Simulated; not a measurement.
# C2H4BClO: a spread of methods and bases

How do the results and run time of C2H4BClO respond when the settings are drawn wide?

Program: an electronic-structure code, Gaussian basis. Level of theory: the settings change from run to run. These are calculated values, not measurements.

## Step 1: The relaxed structure

The geometry comes from an earlier relaxation with PBE0-D4 in a triple-zeta def2 set; it is a stationary point, not always the lowest conformer.

9 atoms, charge 0, spin multiplicity 1.

Atoms are counted from 1 here; the program's logs count them from 0.

Bond lengths: Cl1–B2 1.739 Å, B2–C3 1.543 Å, B2–H6 1.193 Å, C3–C4 1.486 Å, C3–O5 1.431 Å, C3–H7 1.089 Å, C4–O5 1.394 Å, C4–H8 1.088 Å, C4–H9 1.088 Å. Angles: Cl1–B2–C3 120.6°, Cl1–B2–H6 117.9°, C3–B2–H6 121.5°, B2–C3–C4 118.3°, B2–C3–O5 119.8°, B2–C3–H7 118.8°, C4–C3–O5 57.1°, C4–C3–H7 114.8°, O5–C3–H7 113.4°, C3–C4–O5 59.5°, C3–C4–H8 117.8°, C3–C4–H9 119.3°, O5–C4–H8 116.3°, O5–C4–H9 115.7°, H8–C4–H9 116.2°, C3–O5–C4 63.4°.

## Step 2: PBE0-DH/aug-cc-pVDZ

in.yaml reads:

```yaml
crystal:
  periodic: [false, false, false]
  atoms:
    - {symbol: Cl, position_ang: [-1.948955, 0.055002, 1.499152]}
    - {symbol: B, position_ang: [-0.492126, 0.845161, 0.971931]}
    - {symbol: C, position_ang: [0.587320, 0.063188, 0.194386]}
    - {symbol: C, position_ang: [0.177870, -0.673344, -1.029274]}
    - {symbol: O, position_ang: [0.522494, -1.365036, 0.130862]}
    - {symbol: H, position_ang: [-0.377771, 2.011170, 1.194630]}
    - {symbol: H, position_ang: [1.604800, 0.451465, 0.174577]}
    - {symbol: H, position_ang: [0.889005, -0.726258, -1.850446]}
    - {symbol: H, position_ang: [-0.874239, -0.707649, -1.302920]}
basis:
  gaussian: {orbitals: aug-cc-pVDZ}
hamiltonian: {xc: {name: PBE0-DH}}
output: {forces: true}
```

Launch:

```bash
dft run in.yaml --threads 2 --pin off --events-out ev --progress --plain --max-ram 4352MiB
```

The log of the run, cut to the lines that bear on the results:

```text
Functional definition: PBE0-DH
  name "PBE0-DH"
  cite "Brémond & Adamo, J. Chem. Phys. 135, 024106 (2011) doi:10.1063/1.3604569"
  cite "Perdew, Burke & Ernzerhof, Phys. Rev. Lett. 77, 3865 (1996) doi:10.1103/PhysRevLett.77.3865"
[...]
1527 factors; integrals over basis functions are off by at most 5.6e-4 eV
[...]
mean field -17371.88050772 eV, -638.4048335753 hartree, gradient 3.4e-6 eV, S^2 0.000000; 0 other end points of the search recorded, 0 dependent functions left out
9 core orbitals not correlated: weight in the atoms' cores, before any rotation towards them, 1.000 or more for the frozen orbitals, at most 0.000 for the correlated occupied ones
reference -17371.88054578 eV, -638.4048349737 hartree; 14, 14 occupied and 132, 132 virtual orbitals, 1527 factors
second order -23.87619941 eV of doubles, -0.00000000 eV of singles
[...]
Total energy: -17374.86507070 eV, -638.5145142418 hartree
Atom 0 at    -1.948955     0.055002     1.499152 Å, force    -0.211636    -0.122451     0.069368 eV/Å
Atom 1 at    -0.492126     0.845161     0.971931 Å, force     0.136550     0.048746    -0.040595 eV/Å
Atom 2 at     0.587320     0.063188     0.194386 Å, force     0.020771     0.082263    -0.005870 eV/Å
Atom 3 at     0.177870    -0.673344    -1.029274 Å, force    -0.047250     0.122770    -0.128249 eV/Å
Atom 4 at     0.522494    -1.365036     0.130862 Å, force     0.028501    -0.195644     0.139002 eV/Å
Atom 5 at    -0.377771     2.011170     1.194630 Å, force     0.011615     0.101160     0.017469 eV/Å
Atom 6 at     1.604800     0.451465     0.174577 Å, force     0.082003     0.019122     0.002772 eV/Å
Atom 7 at     0.889005    -0.726258    -1.850446 Å, force     0.070253    -0.029707    -0.049780 eV/Å
Atom 8 at    -0.874239    -0.707649    -1.302920 Å, force    -0.090807    -0.026261    -0.004118 eV/Å
Dipole moment:     0.165358     0.288704    -0.326825 e Å
```

It took 16 s on 2 threads of Arm Neoverse V1, shared host; peak memory 0.57 GiB.

Largest force 0.254 eV/Å, dipole 2.24 D.

## Step 3: BLYP/cc-pVDZ

This run has multiplicity 3, D4 dispersion.

in.yaml: that of step 2 with these lines changed.

```diff
@@ -13,4 +13,5 @@
 basis:
-  gaussian: {orbitals: aug-cc-pVDZ}
-hamiltonian: {xc: {name: PBE0-DH}}
+  gaussian: {orbitals: cc-pVDZ}
+magnetization: {spin_polarized: true, initial_magnetization: 2}
+hamiltonian: {xc: {name: BLYP}, dispersion: d4}
 output: {forces: true}
```

Same command.

The log of the run, cut to the lines that bear on the results:

```text
Functional definition: BLYP
  name "BLYP"
  cite "Becke, Phys. Rev. A 38, 3098 (1988) doi:10.1103/PhysRevA.38.3098"
  cite "Lee, Yang & Parr, Phys. Rev. B 37, 785 (1988) doi:10.1103/PhysRevB.37.785"
[...]
1145 factors; their error is unknown
[...]
mean field -17378.69255589 eV, -638.6551717279 hartree, gradient 2.3e-5 eV, S^2 2.002791; 2 other end points of the search recorded, 0 dependent functions left out
[...]
reference -17378.69285592 eV, -638.6551827539 hartree; 24, 22 occupied and 70, 72 virtual orbitals, 1145 factors
Total energy: -17379.09910732 eV, -638.6701122176 hartree
Atom 0 at    -1.948955     0.055002     1.499152 Å, force    -1.570612    -0.465548     0.410090 eV/Å
Atom 1 at    -0.492126     0.845161     0.971931 Å, force    -0.017996     0.480512     0.930174 eV/Å
Atom 2 at     0.587320     0.063188     0.194386 Å, force     0.257054     0.395470    -0.931104 eV/Å
Atom 3 at     0.177870    -0.673344    -1.029274 Å, force    -0.385158     0.721575    -1.938148 eV/Å
Atom 4 at     0.522494    -1.365036     0.130862 Å, force     1.045492    -1.651646     1.632437 eV/Å
Atom 5 at    -0.377771     2.011170     1.194630 Å, force     0.398481     0.698549     0.118075 eV/Å
Atom 6 at     1.604800     0.451465     0.174577 Å, force     0.500043     0.317459     0.412422 eV/Å
Atom 7 at     0.889005    -0.726258    -1.850446 Å, force     0.323850    -0.521293    -0.557206 eV/Å
Atom 8 at    -0.874239    -0.707649    -1.302920 Å, force    -0.551154     0.024922    -0.076740 eV/Å
Dipole moment:     0.238012    -0.096180    -0.440621 e Å
```

Wall time 6.5 s (2 threads of Arm Neoverse V1, shared host).

Largest force 2.547 eV/Å, dipole 2.45 D, ⟨S²⟩ 2.003.

## Step 4: PBE-QIDH/STO-3G

Options: unrestricted orbitals, atoms shaken by 0.03 Å, density fitting with def2-universal-jkfit, finite nuclei, a point charge of 0.50 e beside it, the search for lower states set to light.

in.yaml reads:

```yaml
crystal:
  periodic: [false, false, false]
  atoms:
    - {symbol: Cl, position_ang: [-1.943394, 0.019236, 1.492940]}
    - {symbol: B, position_ang: [-0.442757, 0.857115, 0.986229]}
    - {symbol: C, position_ang: [0.651432, 0.027676, 0.168533]}
    - {symbol: C, position_ang: [0.194842, -0.645846, -1.003992]}
    - {symbol: O, position_ang: [0.530392, -1.391812, 0.081515]}
    - {symbol: H, position_ang: [-0.410500, 2.020462, 1.218660]}
    - {symbol: H, position_ang: [1.644773, 0.454269, 0.216102]}
    - {symbol: H, position_ang: [0.877444, -0.739049, -1.830807]}
    - {symbol: H, position_ang: [-0.888837, -0.691918, -1.321066]}
basis:
  gaussian: {orbitals: STO-3G, fitting: {mean_field: def2-universal-jkfit}, nuclear_model: gaussian, point_charges: [{charge: 0.50, position_ang: [5.442, -0.151, -0.029]}]}
magnetization: {spin_polarized: true, initial_magnetization: 0}
hamiltonian: {xc: {name: PBE-QIDH}}
scf: {lower_state_search: light}
```

The command is unchanged.

The log of the run, cut to the lines that bear on the results:

```text
Functional definition: PBE-QIDH
  name "PBE-QIDH"
  cite "Brémond, Sancho-García, Pérez-Jiménez & Adamo, J. Chem. Phys. 141, 031101 (2014) doi:10.1063/1.4890314"
  cite "Perdew, Burke & Ernzerhof, Phys. Rev. Lett. 77, 3865 (1996) doi:10.1103/PhysRevLett.77.3865"
[...]
502 factors; integrals over basis functions are off by at most 9.1e-3 eV
[...]
mean field -17167.30426303 eV, -630.8867952497 hartree, gradient 9.7e-6 eV, S^2 0.000000; 0 other end points of the search recorded, 0 dependent functions left out
9 core orbitals not correlated: weight in the atoms' cores, before any rotation towards them, 1.000 or more for the frozen orbitals, at most 0.000 for the correlated occupied ones
reference -17167.30426925 eV, -630.8867954783 hartree; 14, 14 occupied and 10, 10 virtual orbitals, 502 factors
second order -5.93694256 eV of doubles, -0.00000000 eV of singles
Total energy: -17169.28325011 eV, -630.9595216832 hartree
```

Wall time 1.1 s (2 threads of Arm Neoverse V1, shared host).

⟨S²⟩ 0.000.

## Step 5: B3LYP/6-31G

This run has high accuracy.

in.yaml reads:

```yaml
crystal:
  periodic: [false, false, false]
  atoms:
    - {symbol: Cl, position_ang: [-1.948955, 0.055002, 1.499152]}
    - {symbol: B, position_ang: [-0.492126, 0.845161, 0.971931]}
    - {symbol: C, position_ang: [0.587320, 0.063188, 0.194386]}
    - {symbol: C, position_ang: [0.177870, -0.673344, -1.029274]}
    - {symbol: O, position_ang: [0.522494, -1.365036, 0.130862]}
    - {symbol: H, position_ang: [-0.377771, 2.011170, 1.194630]}
    - {symbol: H, position_ang: [1.604800, 0.451465, 0.174577]}
    - {symbol: H, position_ang: [0.889005, -0.726258, -1.850446]}
    - {symbol: H, position_ang: [-0.874239, -0.707649, -1.302920]}
basis:
  gaussian: {orbitals: 6-31G}
hamiltonian: {xc: {name: B3LYP}}
accuracy: high
output: {forces: true}
```

Same command.

The log of the run, cut to the lines that bear on the results:

```text
Functional definition: B3LYP
  name "B3LYP"
  cite "Stephens, Devlin, Chabalowski & Frisch, J. Phys. Chem. 98, 11623 (1994) doi:10.1021/j100096a001"
  cite "Becke, Phys. Rev. A 38, 3098 (1988) doi:10.1103/PhysRevA.38.3098"
  cite "Lee, Yang & Parr, Phys. Rev. B 37, 785 (1988) doi:10.1103/PhysRevB.37.785"
  cite "Vosko, Wilk & Nusair, Can. J. Phys. 58, 1200 (1980) doi:10.1139/p80-159"
[...]
1442 factors; integrals over basis functions are off by at most 4.0e-9 eV
[...]
mean field -17382.25296895 eV, -638.7860144946 hartree, gradient 2.6e-8 eV, S^2 0.000000; 0 other end points of the search recorded, 0 dependent functions left out
[...]
reference -17382.25300408 eV, -638.7860157858 hartree; 23, 23 occupied and 34, 34 virtual orbitals, 1442 factors
Total energy: -17382.25300408 eV, -638.7860157858 hartree
Atom 0 at    -1.948955     0.055002     1.499152 Å, force    -1.278609    -0.610335     0.492019 eV/Å
Atom 1 at    -0.492126     0.845161     0.971931 Å, force     1.302372     0.811773    -0.350874 eV/Å
Atom 2 at     0.587320     0.063188     0.194386 Å, force     0.296496     2.195675     0.652832 eV/Å
Atom 3 at     0.177870    -0.673344    -1.029274 Å, force    -0.650639     0.516862    -2.300592 eV/Å
Atom 4 at     0.522494    -1.365036     0.130862 Å, force     0.419025    -2.916426     1.641472 eV/Å
Atom 5 at    -0.377771     2.011170     1.194630 Å, force    -0.027794    -0.120344    -0.010694 eV/Å
Atom 6 at     1.604800     0.451465     0.174577 Å, force    -0.020501     0.106369     0.071595 eV/Å
Atom 7 at     0.889005    -0.726258    -1.850446 Å, force    -0.088318     0.017455    -0.079634 eV/Å
Atom 8 at    -0.874239    -0.707649    -1.302920 Å, force     0.047968    -0.001030    -0.116125 eV/Å
Dipole moment:     0.208404     0.366408    -0.403210 e Å
```

It took 4.1 s on 2 threads of Arm Neoverse V1, shared host.

Largest force 3.373 eV/Å, dipole 2.80 D.

## Step 6: revPBE/aug-cc-pVTZ

This run has D3(BJ) with three-body dispersion.

in.yaml: that of step 5 with these lines changed.

```diff
@@ -13,5 +13,4 @@
 basis:
-  gaussian: {orbitals: 6-31G}
-hamiltonian: {xc: {name: B3LYP}}
-accuracy: high
+  gaussian: {orbitals: aug-cc-pVTZ}
+hamiltonian: {xc: {name: revPBE}, dispersion: d3bjatm}
 output: {forces: true}
```

The command is unchanged.

The log of the run, cut to the lines that bear on the results:

```text
Functional definition: revPBE
  name "revPBE"
  cite "Zhang & Yang, Phys. Rev. Lett. 80, 890 (1998) doi:10.1103/PhysRevLett.80.890"
  cite "Perdew, Burke & Ernzerhof, Phys. Rev. Lett. 77, 3865 (1996) doi:10.1103/PhysRevLett.77.3865"
[...]
1448 factors; their error is unknown
[...]
mean field -17383.37271180 eV, -638.8271642856 hartree, gradient 2.8e-5 eV, S^2 0.000000; 0 other end points of the search recorded, 0 dependent functions left out
[...]
reference -17383.37279023 eV, -638.8271671676 hartree; 23, 23 occupied and 303, 303 virtual orbitals, 1448 factors
Total energy: -17383.83275680 eV, -638.8440706272 hartree
Atom 0 at    -1.948955     0.055002     1.499152 Å, force    -0.404412    -0.192111     0.159582 eV/Å
Atom 1 at    -0.492126     0.845161     0.971931 Å, force     0.164397     0.228690    -0.028084 eV/Å
Atom 2 at     0.587320     0.063188     0.194386 Å, force     0.091571     0.718102     0.332448 eV/Å
Atom 3 at     0.177870    -0.673344    -1.029274 Å, force    -0.215831     0.094349    -0.742601 eV/Å
Atom 4 at     0.522494    -1.365036     0.130862 Å, force     0.173093    -1.139017     0.568809 eV/Å
Atom 5 at    -0.377771     2.011170     1.194630 Å, force     0.022389     0.155172     0.033880 eV/Å
Atom 6 at     1.604800     0.451465     0.174577 Å, force     0.246647     0.118273    -0.021165 eV/Å
Atom 7 at     0.889005    -0.726258    -1.850446 Å, force     0.170310     0.010117    -0.219529 eV/Å
Atom 8 at    -0.874239    -0.707649    -1.302920 Å, force    -0.248164     0.006426    -0.083340 eV/Å
Dipole moment:     0.147025     0.223215    -0.308087 e Å
```

Wall time 9 s (2 threads of Arm Neoverse V1, shared host); peak memory 0.51 GiB.

Largest force 1.285 eV/Å, dipole 1.96 D.

## Step 7: RPA/def2-TZVPP

Options: density fitting with def2-universal-jkfit.

in.yaml: that of step 6 with these lines changed.

```diff
@@ -13,4 +13,4 @@
 basis:
-  gaussian: {orbitals: aug-cc-pVTZ}
-hamiltonian: {xc: {name: revPBE}, dispersion: d3bjatm}
-output: {forces: true}
+  gaussian: {orbitals: def2-TZVPP, fitting: {mean_field: def2-universal-jkfit}}
+hamiltonian: {xc: {name: HF}}
+correlation: {method: rpa}
```

Launched as before.

The log of the run:

```text
Functional definition: HF
  name "HF"
  cite "Fock, Z. Phys. 61, 126 (1930) doi:10.1007/BF01340294"
  parent pbe
  exchange = exact_x
  correlation = 0
502 factors; integrals over basis functions are off by at most 1.4e0 eV
mean field evaluation 1: about -17336.1117 eV, gradient 2.9e1 eV
mean field evaluation 2: about -17337.9838 eV, gradient 1.5e1 eV
mean field evaluation 4: about -17338.4592 eV, gradient 9.1e-1 eV
mean field -17338.46258530 eV, -637.1767475778 hartree, gradient 1.0e-6 eV, S^2 0.000000; 0 other end points of the search recorded, 0 dependent functions left out
9 core orbitals not correlated: weight in the atoms' cores, before any rotation towards them, 1.000 or more for the frozen orbitals, at most 0.000 for the correlated occupied ones
reference -17338.46258530 eV, -637.1767475778 hartree; 14, 14 occupied and 199, 199 virtual orbitals, 502 factors
Total energy: -17365.58537652 eV, -638.1734917706 hartree
```

Run time: 1.9 s. Hardware: 2 threads of Arm Neoverse V1, shared host.

## Step 8: B2PLYP/aug-cc-pVDZ

in.yaml: that of step 7 with these lines changed.

```diff
@@ -13,4 +13,4 @@
 basis:
-  gaussian: {orbitals: def2-TZVPP, fitting: {mean_field: def2-universal-jkfit}}
-hamiltonian: {xc: {name: HF}}
-correlation: {method: rpa}
+  gaussian: {orbitals: aug-cc-pVDZ}
+hamiltonian: {xc: {name: B2PLYP}}
+output: {forces: true}
```

The command is unchanged.

The log of the run, cut to the lines that bear on the results:

```text
Functional definition: B2PLYP
  name "B2PLYP"
  cite "Grimme, J. Chem. Phys. 124, 034108 (2006) doi:10.1063/1.2148954"
  cite "Becke, Phys. Rev. A 38, 3098 (1988) doi:10.1103/PhysRevA.38.3098"
  cite "Lee, Yang & Parr, Phys. Rev. B 37, 785 (1988) doi:10.1103/PhysRevB.37.785"
[...]
1527 factors; integrals over basis functions are off by at most 5.6e-4 eV
[...]
mean field -17370.40730000 eV, -638.3506941901 hartree, gradient 7.5e-6 eV, S^2 0.000000; 0 other end points of the search recorded, 0 dependent functions left out
9 core orbitals not correlated: weight in the atoms' cores, before any rotation towards them, 1.000 or more for the frozen orbitals, at most 0.000 for the correlated occupied ones
reference -17370.40750282 eV, -638.3507016436 hartree; 14, 14 occupied and 132, 132 virtual orbitals, 1527 factors
second order -23.59002674 eV of doubles, -0.00000000 eV of singles
[...]
Total energy: -17376.77681004 eV, -638.5847693666 hartree
Atom 0 at    -1.948955     0.055002     1.499152 Å, force    -0.477221    -0.241633     0.176331 eV/Å
Atom 1 at    -0.492126     0.845161     0.971931 Å, force     0.280769     0.267883    -0.033123 eV/Å
Atom 2 at     0.587320     0.063188     0.194386 Å, force     0.121445     0.765254     0.261886 eV/Å
Atom 3 at     0.177870    -0.673344    -1.029274 Å, force    -0.232601     0.209329    -0.812969 eV/Å
Atom 4 at     0.522494    -1.365036     0.130862 Å, force     0.160236    -1.098970     0.590408 eV/Å
Atom 5 at    -0.377771     2.011170     1.194630 Å, force     0.021458     0.092928     0.014424 eV/Å
Atom 6 at     1.604800     0.451465     0.174577 Å, force     0.180881     0.067629     0.000054 eV/Å
Atom 7 at     0.889005    -0.726258    -1.850446 Å, force     0.123645    -0.034905    -0.144408 eV/Å
Atom 8 at    -0.874239    -0.707649    -1.302920 Å, force    -0.178613    -0.027516    -0.052602 eV/Å
Dipole moment:     0.156046     0.280773    -0.319455 e Å
```

Run time: 17 s. Hardware: 2 threads of Arm Neoverse V1, shared host; peak memory 0.57 GiB.

Largest force 1.258 eV/Å, dipole 2.18 D.

## Step 9: RPA/def2-mTZVP

This run has finite nuclei.

in.yaml: that of step 8 with these lines changed.

```diff
@@ -13,4 +13,4 @@
 basis:
-  gaussian: {orbitals: aug-cc-pVDZ}
-hamiltonian: {xc: {name: B2PLYP}}
-output: {forces: true}
+  gaussian: {orbitals: def2-mTZVP, nuclear_model: gaussian}
+hamiltonian: {xc: {name: PBE0}}
+correlation: {method: rpa}
```

The command is unchanged.

The log of the run, cut to the lines that bear on the results:

```text
Functional definition: PBE0
  name "PBE0"
  cite "Adamo & Barone, J. Chem. Phys. 110, 6158 (1999) doi:10.1063/1.478522"
  cite "Perdew, Burke & Ernzerhof, Phys. Rev. Lett. 77, 3865 (1996) doi:10.1103/PhysRevLett.77.3865"
  parent pbe
[...]
1066 factors; integrals over basis functions are off by at most 1.1e-3 eV
[...]
mean field -17376.63185644 eV, -638.5794424202 hartree, gradient 2.8e-6 eV, S^2 0.000000; 0 other end points of the search recorded, 0 dependent functions left out
9 core orbitals not correlated: weight in the atoms' cores, before any rotation towards them, 1.000 or more for the frozen orbitals, at most 0.000 for the correlated occupied ones
reference -17337.14643211 eV, -637.1283798400 hartree; 14, 14 occupied and 92, 92 virtual orbitals, 1066 factors
Total energy: -17363.72315917 eV, -638.1050565453 hartree
```

Run time: 4.1 s. Hardware: 2 threads of Arm Neoverse V1, shared host.

## Step 10: LC-wPBE/ANO-RCC-VTZP

Set apart from the defaults: coordinates scaled by 1.05.

in.yaml reads:

```yaml
crystal:
  periodic: [false, false, false]
  atoms:
    - {symbol: Cl, position_ang: [-2.046402, 0.057753, 1.574110]}
    - {symbol: B, position_ang: [-0.516732, 0.887419, 1.020528]}
    - {symbol: C, position_ang: [0.616686, 0.066348, 0.204106]}
    - {symbol: C, position_ang: [0.186763, -0.707011, -1.080738]}
    - {symbol: O, position_ang: [0.548619, -1.433288, 0.137405]}
    - {symbol: H, position_ang: [-0.396660, 2.111729, 1.254361]}
    - {symbol: H, position_ang: [1.685040, 0.474039, 0.183306]}
    - {symbol: H, position_ang: [0.933455, -0.762571, -1.942968]}
    - {symbol: H, position_ang: [-0.917950, -0.743032, -1.368066]}
basis:
  gaussian: {orbitals: ANO-RCC-VTZP}
hamiltonian: {xc: {name: LC-wPBE}}
output: {forces: true}
```

Launched as before.

The log of the run, cut to the lines that bear on the results:

```text
Functional definition: LC-wPBE
  name "LC-wPBE"
  cite "Vydrov & Scuseria, J. Chem. Phys. 125, 234109 (2006) doi:10.1063/1.2409292"
  cite "Heyd & Scuseria, J. Chem. Phys. 120, 7274 (2004) doi:10.1063/1.1668634"
  cite "Ernzerhof & Perdew, J. Chem. Phys. 109, 3313 (1998) doi:10.1063/1.476928"
  cite "Perdew, Burke & Ernzerhof, Phys. Rev. Lett. 77, 3865 (1996) doi:10.1103/PhysRevLett.77.3865"
  parent pbe
[...]
1463 factors; their error is unknown
494 factors; integrals over basis functions are off by at most 3.4e-5 eV
[...]
mean field -17421.36451271 eV, -640.2233372172 hartree, gradient 7.9e-5 eV, S^2 0.000000; 0 other end points of the search recorded, 0 dependent functions left out
[...]
reference -17421.36451272 eV, -640.2233372176 hartree; 23, 23 occupied and 187, 187 virtual orbitals, 1463 factors
Total energy: -17421.36451272 eV, -640.2233372176 hartree
Relativity: scalar
Atom 0 at    -2.046402     0.057753     1.574110 Å, force     1.710149     0.891080    -0.643083 eV/Å
Atom 1 at    -0.516732     0.887419     1.020528 Å, force    -0.197649    -0.522489    -0.074130 eV/Å
Atom 2 at     0.616686     0.066348     0.204106 Å, force    -0.391504    -1.369675    -1.145008 eV/Å
Atom 3 at     0.186763    -0.707011    -1.080738 Å, force     0.506707     0.146035     1.654777 eV/Å
Atom 4 at     0.548619    -1.433288     0.137405 Å, force    -0.414524     2.900328    -1.557621 eV/Å
Atom 5 at    -0.396660     2.111729     1.254361 Å, force    -0.167339    -1.370035    -0.243587 eV/Å
Atom 6 at     1.685040     0.474039     0.183306 Å, force    -1.638102    -0.707673     0.061760 eV/Å
Atom 7 at     0.933455    -0.762571    -1.942968 Å, force    -1.100285     0.023410     1.405230 eV/Å
Atom 8 at    -0.917950    -0.743032    -1.368066 Å, force     1.692547     0.009017     0.541663 eV/Å
Dipole moment:     0.183235     0.366459    -0.358616 e Å
```

Run time: 16 s. Hardware: 2 threads of Arm Neoverse V1, shared host; peak memory 0.58 GiB.

Largest force 3.318 eV/Å, dipole 2.62 D.

## Step 11: The runs in one table

| level | charge | multiplicity | geometry | functions | energy (eV) | time |
| --- | --- | --- | --- | --- | --- | --- |
| PBE0-DH/aug-cc-pVDZ | 0 | 1 | relaxed | 155 | -17374.865 | 16 s |
| BLYP/cc-pVDZ | 0 | 3 | relaxed | 94 | -17379.099 | 6.5 s |
| PBE-QIDH/STO-3G | 0 | 1 | shaken, point charge | 33 | -17169.283 | 1.1 s |
| B3LYP/6-31G | 0 | 1 | relaxed | 57 | -17382.253 | 4.1 s |
| revPBE/aug-cc-pVTZ | 0 | 1 | relaxed | 326 | -17383.833 | 9 s |
| RPA/def2-TZVPP | 0 | 1 | relaxed | 222 | -17365.585 | 1.9 s |
| B2PLYP/aug-cc-pVDZ | 0 | 1 | relaxed | 155 | -17376.777 | 17 s |
| RPA/def2-mTZVP | 0 | 1 | relaxed | 115 | -17363.723 | 4.1 s |
| LC-wPBE/ANO-RCC-VTZP | 0 | 1 | scaled | 210 | -17421.365 | 16 s |

## Step 12: Outcome

| quantity | value |
| --- | --- |
| runs | 9 |
| quickest | PBE-QIDH/STO-3G, 1.1 s |
| slowest | B2PLYP/aug-cc-pVDZ, 17 s |
| spread of total energies, same state and geometry | 20.1 eV |
| dipole, same state and geometry | 1.96 to 2.80 D |

B2PLYP/aug-cc-pVDZ took 15 times as long as PBE-QIDH/STO-3G. The jobs differ in tasks and options as well as level. Total energies at one charge and spin differ by 20 eV between levels, so only differences within one level mean anything. At the PBE0-D4/def2-TZVP geometry and in the same state, runs without warnings or point charges leave forces up to 3.37 eV/Å (B3LYP/6-31G). At that geometry and state the dipole changes by 43 % between the lowest and highest value.
